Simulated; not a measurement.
**TaC (octet): one geometry, many settings**

What do other methods and options give for TaC (octet) at this geometry, and how long do they take?

Method: the settings change from run to run; program: unnamed code, Gaussian basis.

21 further runs of the same task are left out: 5 for a known fault of the program, 9 that didn't finish, 7 set aside as unsound or not needed.

## (1) The geometry

The geometry is a PBE0/def2-TZVP stationary point (not a proven minimum) of the parent state, kept for this charge and spin. No spin-orbit coupling is included. Elements past krypton take def2 core potentials.

2 atoms, charge 0, spin multiplicity 8.

Atoms are counted from 1 here; the program's logs count them from 0.

Bond lengths: Ta1–C2 1.984 Å.

## (2) CASSCF(7,9)/def2-SVP

in.yaml

```yaml
crystal:
  periodic: [false, false, false]
  atoms:
    - {symbol: Ta, position_ang: [0.000000, 0.000000, 0.000000]}
    - {symbol: C, position_ang: [0.000000, 0.000000, 1.983800]}
basis:
  gaussian: {orbitals: def2-SVP}
magnetization: {spin_polarized: false, initial_magnetization: 7}
correlation: {active_space: {window: {electrons: 7, orbitals: 9}}}
scf: {lower_state_search: full}
output: {forces: true}
```

Command:

```
> dft run in.yaml --threads 1 --pin off --events-out ev --progress --plain --max-ram 2393MiB
```

The program printed:

```text
Functional definition: HF
  name "HF"
  cite "Fock, Z. Phys. 61, 126 (1930) doi:10.1007/BF01340294"
  parent pbe
  exchange = exact_x
  correlation = 0
461 factors; integrals over basis functions are off by at most 1.0e-3 eV
mean field evaluation 1: about -2555.8462 eV, gradient 1.0e1 eV
mean field evaluation 2: about -2555.8584 eV, gradient 1.0e1 eV
mean field evaluation 4: about -2557.3413 eV, gradient 1.9e0 eV
mean field evaluation 8: about -2557.4289 eV, gradient 3.0e-1 eV
mean field evaluation 16: about -2557.4304 eV, gradient 2.8e-6 eV
mean field evaluation 32: about -2556.8328 eV, gradient 1.5e-6 eV
mean field evaluation 64: about -2557.4304 eV, gradient 5.1e-2 eV
mean field evaluation 96: about -2557.4268 eV, gradient 5.3e-1 eV
mean field evaluation 128: about -2556.8244 eV, gradient 8.5e-1 eV
mean field evaluation 160: about -2557.1297 eV, gradient 6.6e0 eV
mean field evaluation 192: about -2525.4139 eV, gradient 9.1e2 eV
mean field evaluation 224: about -2556.3581 eV, gradient 5.7e0 eV
mean field evaluation 256: about -2552.4962 eV, gradient 3.1e1 eV
mean field evaluation 288: about -2556.1887 eV, gradient 9.2e-1 eV
mean field evaluation 320: about -2557.0546 eV, gradient 4.1e0 eV
mean field -2557.43042348 eV, -93.9838345742 hartree, gradient 2.8e-6 eV, S^2 15.750000; 25 other end points of the search recorded, 0 dependent functions left out
reference -2557.43042348 eV, -93.9838345742 hartree; 13, 6 occupied and 33, 40 virtual orbitals, 461 factors
state -2557.59127983 eV, -93.9897459362 hartree
the calculation of the forces begins
Total energy: -2557.59127983 eV, -93.9897459362 hartree
Atom 0 at     0.000000     0.000000     0.000000 Å, force    -0.000000    -0.000000    -4.391155 eV/Å
Atom 1 at     0.000000     0.000000     1.983800 Å, force     0.000000     0.000000     4.391155 eV/Å
Dipole moment:    -0.000000    -0.000000    -0.324798 e Å
```

It took 33 s on 1 thread of Intel Xeon at 2.50GHz, shared host.

From the report: 36 determinants; active occupations 1.00, 1.00, 1.00, 1.00, 1.00, 0.99, 0.99, 0.01, 0.01.

## (3) BCCD on UHF/def2-SVP

in.yaml

```yaml
crystal:
  periodic: [false, false, false]
  atoms:
    - {symbol: Ta, position_ang: [0.000000, 0.000000, 0.000000]}
    - {symbol: C, position_ang: [0.000000, 0.000000, 1.983800]}
basis:
  gaussian: {orbitals: def2-SVP}
magnetization: {spin_polarized: true, initial_magnetization: 7}
correlation: {method: bccd, electrons: outside_noble_gas, diis_vectors: 1}
```

The command is unchanged.

The program printed, shortened:

```text
Functional definition: HF
  name "HF"
  cite "Fock, Z. Phys. 61, 126 (1930) doi:10.1007/BF01340294"
  parent pbe
[...]
461 factors; integrals over basis functions are off by at most 1.0e-3 eV
[...]
mean field -2557.55898543 eV, -93.9885591388 hartree, gradient 2.6e-6 eV, S^2 15.756839; 25 other end points of the search recorded, 0 dependent functions left out
determinant -2557.55898543 eV, -93.9885591388 hartree, with singles and doubles -2561.11078918 eV, -94.1190855190 hartree
determinant -2557.25102160 eV, -93.9772416767 hartree, with singles and doubles -2560.66092491 eV, -94.1025533123 hartree
determinant -2556.96807771 eV, -93.9668436806 hartree, with singles and doubles -2560.36170516 eV, -94.0915571892 hartree
determinant -2556.18790844 eV, -93.9381729889 hartree, with singles and doubles -2559.51155184 eV, -94.0603146308 hartree
[...]
determinant -2554.54294400 eV, -93.8777216605 hartree, with singles and doubles -2557.97218530 eV, -94.0037439540 hartree
determinant -2554.28208454 eV, -93.8681352521 hartree, with singles and doubles -2557.46601105 eV, -93.9851423935 hartree
determinant -2557.55898543 eV, -93.9885591388 hartree, with singles and doubles -2561.11391096 eV, -94.1192002424 hartree
determinant -2557.25102160 eV, -93.9772416767 hartree, with singles and doubles -2560.66245815 eV, -94.1026096578 hartree
5 core orbitals not correlated: weight in the atoms' cores, before any rotation towards them, 0.994 or more for the frozen orbitals, at most 0.004 for the correlated occupied ones
reference -2557.55898543 eV, -93.9885591388 hartree; 8, 1 occupied and 33, 40 virtual orbitals, 461 factors
second order -2.94480663 eV of doubles, -0.00000000 eV of singles
cycle   1  -3.54662745 eV  change    8.3e-3 eV  update   7.7e-3
[...]
cycle  15  -3.54578185 eV  change   -9.1e-7 eV  update   7.9e-6
Total energy: -2561.10476728 eV, -94.1188642184 hartree
```

It took 38 s on 1 thread of Intel Xeon at 2.50GHz, shared host.

From the report: ⟨S²⟩ of the determinant 15.757 (pure octet: 15.75); correlation -3.5458 eV; largest double amplitude 0.05.

## (4) MP2 on UHF/def2-SVP

in.yaml: that of step 3 with these lines changed.

```diff
@@ -8,2 +8,3 @@
 magnetization: {spin_polarized: true, initial_magnetization: 7}
-correlation: {method: bccd, electrons: outside_noble_gas, diis_vectors: 1}
+correlation: {method: mp2, electrons: all}
+output: {forces: true}
```

The command is unchanged.

The program printed, shortened:

```text
Functional definition: HF
  name "HF"
  cite "Fock, Z. Phys. 61, 126 (1930) doi:10.1007/BF01340294"
  parent pbe
[...]
461 factors; integrals over basis functions are off by at most 1.0e-3 eV
[...]
mean field -2557.55898543 eV, -93.9885591388 hartree, gradient 2.6e-6 eV, S^2 15.756839; 18 other end points of the search recorded, 0 dependent functions left out
reference -2557.55898543 eV, -93.9885591388 hartree; 13, 6 occupied and 33, 40 virtual orbitals, 461 factors
second order -6.29073638 eV of doubles, -0.00000000 eV of singles
[...]
Total energy: -2563.84972181 eV, -94.2197394369 hartree
Atom 0 at     0.000000     0.000000     0.000000 Å, force     0.000000     0.000000    -3.210752 eV/Å
Atom 1 at     0.000000     0.000000     1.983800 Å, force    -0.000000    -0.000000     3.210752 eV/Å
Dipole moment:    -0.000000     0.000000    -0.291810 e Å
```

Run time: 11 s. Hardware: 1 thread of Intel Xeon at 2.50GHz, shared host.

From the report: ⟨S²⟩ of the determinant 15.757 (pure octet: 15.75).

## (5) NEVPT2(9,9)/def2-SVP

in.yaml

```yaml
crystal:
  periodic: [false, false, false]
  atoms:
    - {symbol: Ta, position_ang: [0.000000, 0.000000, 0.000000]}
    - {symbol: C, position_ang: [0.000000, 0.000000, 1.983800]}
basis:
  gaussian: {orbitals: def2-SVP}
magnetization: {spin_polarized: false, initial_magnetization: 7}
correlation: {method: sc_nevpt2, electrons: outside_noble_gas, active_space: {window: {electrons: 9, orbitals: 9}}}
scf: {lower_state_search: full}
```

Same command.

The program printed, shortened:

```text
Functional definition: HF
  name "HF"
  cite "Fock, Z. Phys. 61, 126 (1930) doi:10.1007/BF01340294"
  parent pbe
[...]
461 factors; integrals over basis functions are off by at most 1.0e-3 eV
[...]
mean field -2557.43042348 eV, -93.9838345742 hartree, gradient 2.8e-6 eV, S^2 15.750000; 25 other end points of the search recorded, 0 dependent functions left out
reference -2557.43042348 eV, -93.9838345742 hartree; 13, 6 occupied and 33, 40 virtual orbitals, 461 factors
state -2557.67902721 eV, -93.9929705929 hartree
state -2557.67902721 eV, -93.9929705929 hartree; corrected -2560.16032400 eV, -94.0841565679 hartree
Total energy: -2560.16032400 eV, -94.0841565679 hartree
```

Wall time 53 s (1 thread of Intel Xeon at 2.50GHz, shared host).

From the report: 45 determinants; active occupations 1.99, 1.00, 1.00, 1.00, 1.00, 1.00, 1.00, 1.00, 0.01.

## (6) CCSD(T) on ROHF/def2-SVP

in.yaml

```yaml
crystal:
  periodic: [false, false, false]
  atoms:
    - {symbol: Ta, position_ang: [0.000000, 0.000000, 0.000000]}
    - {symbol: C, position_ang: [0.000000, 0.000000, 1.983800]}
basis:
  gaussian: {orbitals: def2-SVP}
magnetization: {spin_polarized: false, initial_magnetization: 7}
correlation: {method: ccsd_t, electrons: valence}
scf: {lower_state_search: off}
```

Same command.

The program printed, shortened:

```text
Functional definition: HF
  name "HF"
  cite "Fock, Z. Phys. 61, 126 (1930) doi:10.1007/BF01340294"
  parent pbe
[...]
461 factors; integrals over basis functions are off by at most 1.0e-3 eV
[...]
mean field -2557.43042348 eV, -93.9838345742 hartree, gradient 2.8e-6 eV, S^2 15.750000; 0 other end points of the search recorded, 0 dependent functions left out
1 core orbitals not correlated: weight in the atoms' cores, before any rotation towards them, 1.000 or more for the frozen orbitals, at most 0.000 for the correlated occupied ones
reference -2557.43042348 eV, -93.9838345742 hartree; 12, 5 occupied and 33, 40 virtual orbitals, 461 factors
second order -6.29708340 eV of doubles, -0.09435582 eV of singles
cycle   1  -6.62283445 eV  change   -2.3e-1 eV  update   7.5e-2
[...]
cycle  13  -6.86840812 eV  change    9.1e-6 eV  update   1.9e-5
perturbative correction -0.19824205 eV, -0.0072852609 hartree
Total energy: -2564.49707365 eV, -94.2435291781 hartree
Checks for a lower state left out: stability, starts, cluster_reference, orbital_swaps, neighbouring_geometries, increment
```

Wall time 6.5 s (1 thread of Intel Xeon at 2.50GHz, shared host).

From the report: correlation -7.0667 eV; T1 0.024; largest double amplitude 0.04.

## (7) CASSCF(9,8)/def2-SVP

in.yaml: that of step 6 with these lines changed.

```diff
@@ -8,3 +8,3 @@
 magnetization: {spin_polarized: false, initial_magnetization: 7}
-correlation: {method: ccsd_t, electrons: valence}
-scf: {lower_state_search: off}
+correlation: {active_space: {window: {electrons: 9, orbitals: 8}}}
+output: {forces: true}
```

The command is unchanged.

The program printed, shortened:

```text
Functional definition: HF
  name "HF"
  cite "Fock, Z. Phys. 61, 126 (1930) doi:10.1007/BF01340294"
  parent pbe
[...]
461 factors; integrals over basis functions are off by at most 1.0e-3 eV
[...]
mean field -2557.43042348 eV, -93.9838345742 hartree, gradient 2.8e-6 eV, S^2 15.750000; 17 other end points of the search recorded, 0 dependent functions left out
reference -2557.43042348 eV, -93.9838345742 hartree; 13, 6 occupied and 33, 40 virtual orbitals, 461 factors
state -2557.43042348 eV, -93.9838345742 hartree
[...]
Total energy: -2557.43042348 eV, -93.9838345742 hartree
Atom 0 at     0.000000     0.000000     0.000000 Å, force    -0.000000    -0.000000    -4.373841 eV/Å
Atom 1 at     0.000000     0.000000     1.983800 Å, force     0.000000     0.000000     4.373841 eV/Å
Dipole moment:    -0.000000    -0.000000    -0.350338 e Å
```

It took 18 s on 1 thread of Intel Xeon at 2.50GHz, shared host.

From the report: 8 determinants; active occupations 2.00, 1.00, 1.00, 1.00, 1.00, 1.00, 1.00, 1.00. With so small a space the active step adds no correlation: the energy is the mean field's.

## (8) CCSD/def2-SVPD

in.yaml

```yaml
crystal:
  periodic: [false, false, false]
  atoms:
    - {symbol: Ta, position_ang: [0.000000, 0.000000, 0.000000]}
    - {symbol: C, position_ang: [0.000000, 0.000000, 1.983800]}
basis:
  gaussian: {orbitals: def2-SVPD}
magnetization: {spin_polarized: false, initial_magnetization: 7}
hamiltonian: {xc: {name: B3LYP}}
correlation: {method: ccsd, electrons: valence}
output: {forces: true}
```

Same command.

The program printed, shortened:

```text
Functional definition: B3LYP
  name "B3LYP"
  cite "Stephens, Devlin, Chabalowski & Frisch, J. Phys. Chem. 98, 11623 (1994) doi:10.1021/j100096a001"
  cite "Becke, Phys. Rev. A 38, 3098 (1988) doi:10.1103/PhysRevA.38.3098"
  cite "Lee, Yang & Parr, Phys. Rev. B 37, 785 (1988) doi:10.1103/PhysRevB.37.785"
  cite "Vosko, Wilk & Nusair, Can. J. Phys. 58, 1200 (1980) doi:10.1139/p80-159"
[...]
522 factors; integrals over basis functions are off by at most 8.6e-4 eV
[...]
mean field -2577.66538481 eV, -94.7274556874 hartree, gradient 6.2e-6 eV, S^2 15.750000; 9 other end points of the search recorded, 0 dependent functions left out
[...]
1 core orbitals not correlated: weight in the atoms' cores, before any rotation towards them, 1.000 or more for the frozen orbitals, at most 0.000 for the correlated occupied ones
reference -2557.17291527 eV, -93.9743713221 hartree; 12, 5 occupied and 42, 49 virtual orbitals, 522 factors
second order -6.96621291 eV of doubles, -0.33946566 eV of singles
cycle   1  -7.29737198 eV  change    2.9e-3 eV  update   7.4e-2
[...]
cycle  19  -7.51373362 eV  change    1.6e-7 eV  update   1.8e-7
[...]
Total energy: -2564.68664889 eV, -94.2504959396 hartree
Atom 0 at     0.000000     0.000000     0.000000 Å, force     0.000000    -0.000000    -3.515927 eV/Å
Atom 1 at     0.000000     0.000000     1.983800 Å, force     0.000000     0.000000     3.515928 eV/Å
Dipole moment:    -0.000000     0.000000    -0.250548 e Å
```

Run time: 54 s. Hardware: 1 thread of Intel Xeon at 2.50GHz, shared host; peak memory 0.25 GiB.

From the report: correlation -7.5137 eV; T1 0.021; largest double amplitude 0.04. The orbitals are Kohn-Sham ones, so correlation energy and T1 don't compare with those on Hartree-Fock orbitals.

## (9) All runs side by side

```
                             level         correlated  functions  energy (eV)   time
              CASSCF(7,9)/def2-SVP                            46   -2557.5913   33 s
              BCCD on UHF/def2-SVP  outside noble gas         46   -2561.1048   38 s
               MP2 on UHF/def2-SVP                all         46   -2563.8497   11 s
              NEVPT2(9,9)/def2-SVP  outside noble gas         46   -2560.1603   53 s
          CCSD(T) on ROHF/def2-SVP            valence         46   -2564.4971  6.5 s
              CASSCF(9,8)/def2-SVP                            46   -2557.4304   18 s
CCSD/def2-SVPD (on B3LYP orbitals)            valence         55   -2564.6866   54 s
```

## (10) Summary of results

| quantity | value |
| --- | --- |
| runs | 7 |
| quickest | CCSD(T) on ROHF/def2-SVP, 6.5 s |
| slowest | CCSD/def2-SVPD (on B3LYP orbitals), 54 s |

What this shows: Total energies in different bases, with other cores or another treatment of relativity can't be set against each other. CCSD/def2-SVPD (on B3LYP orbitals) took 8 times as long as CCSD(T) on ROHF/def2-SVP; the jobs differ in more than the method.
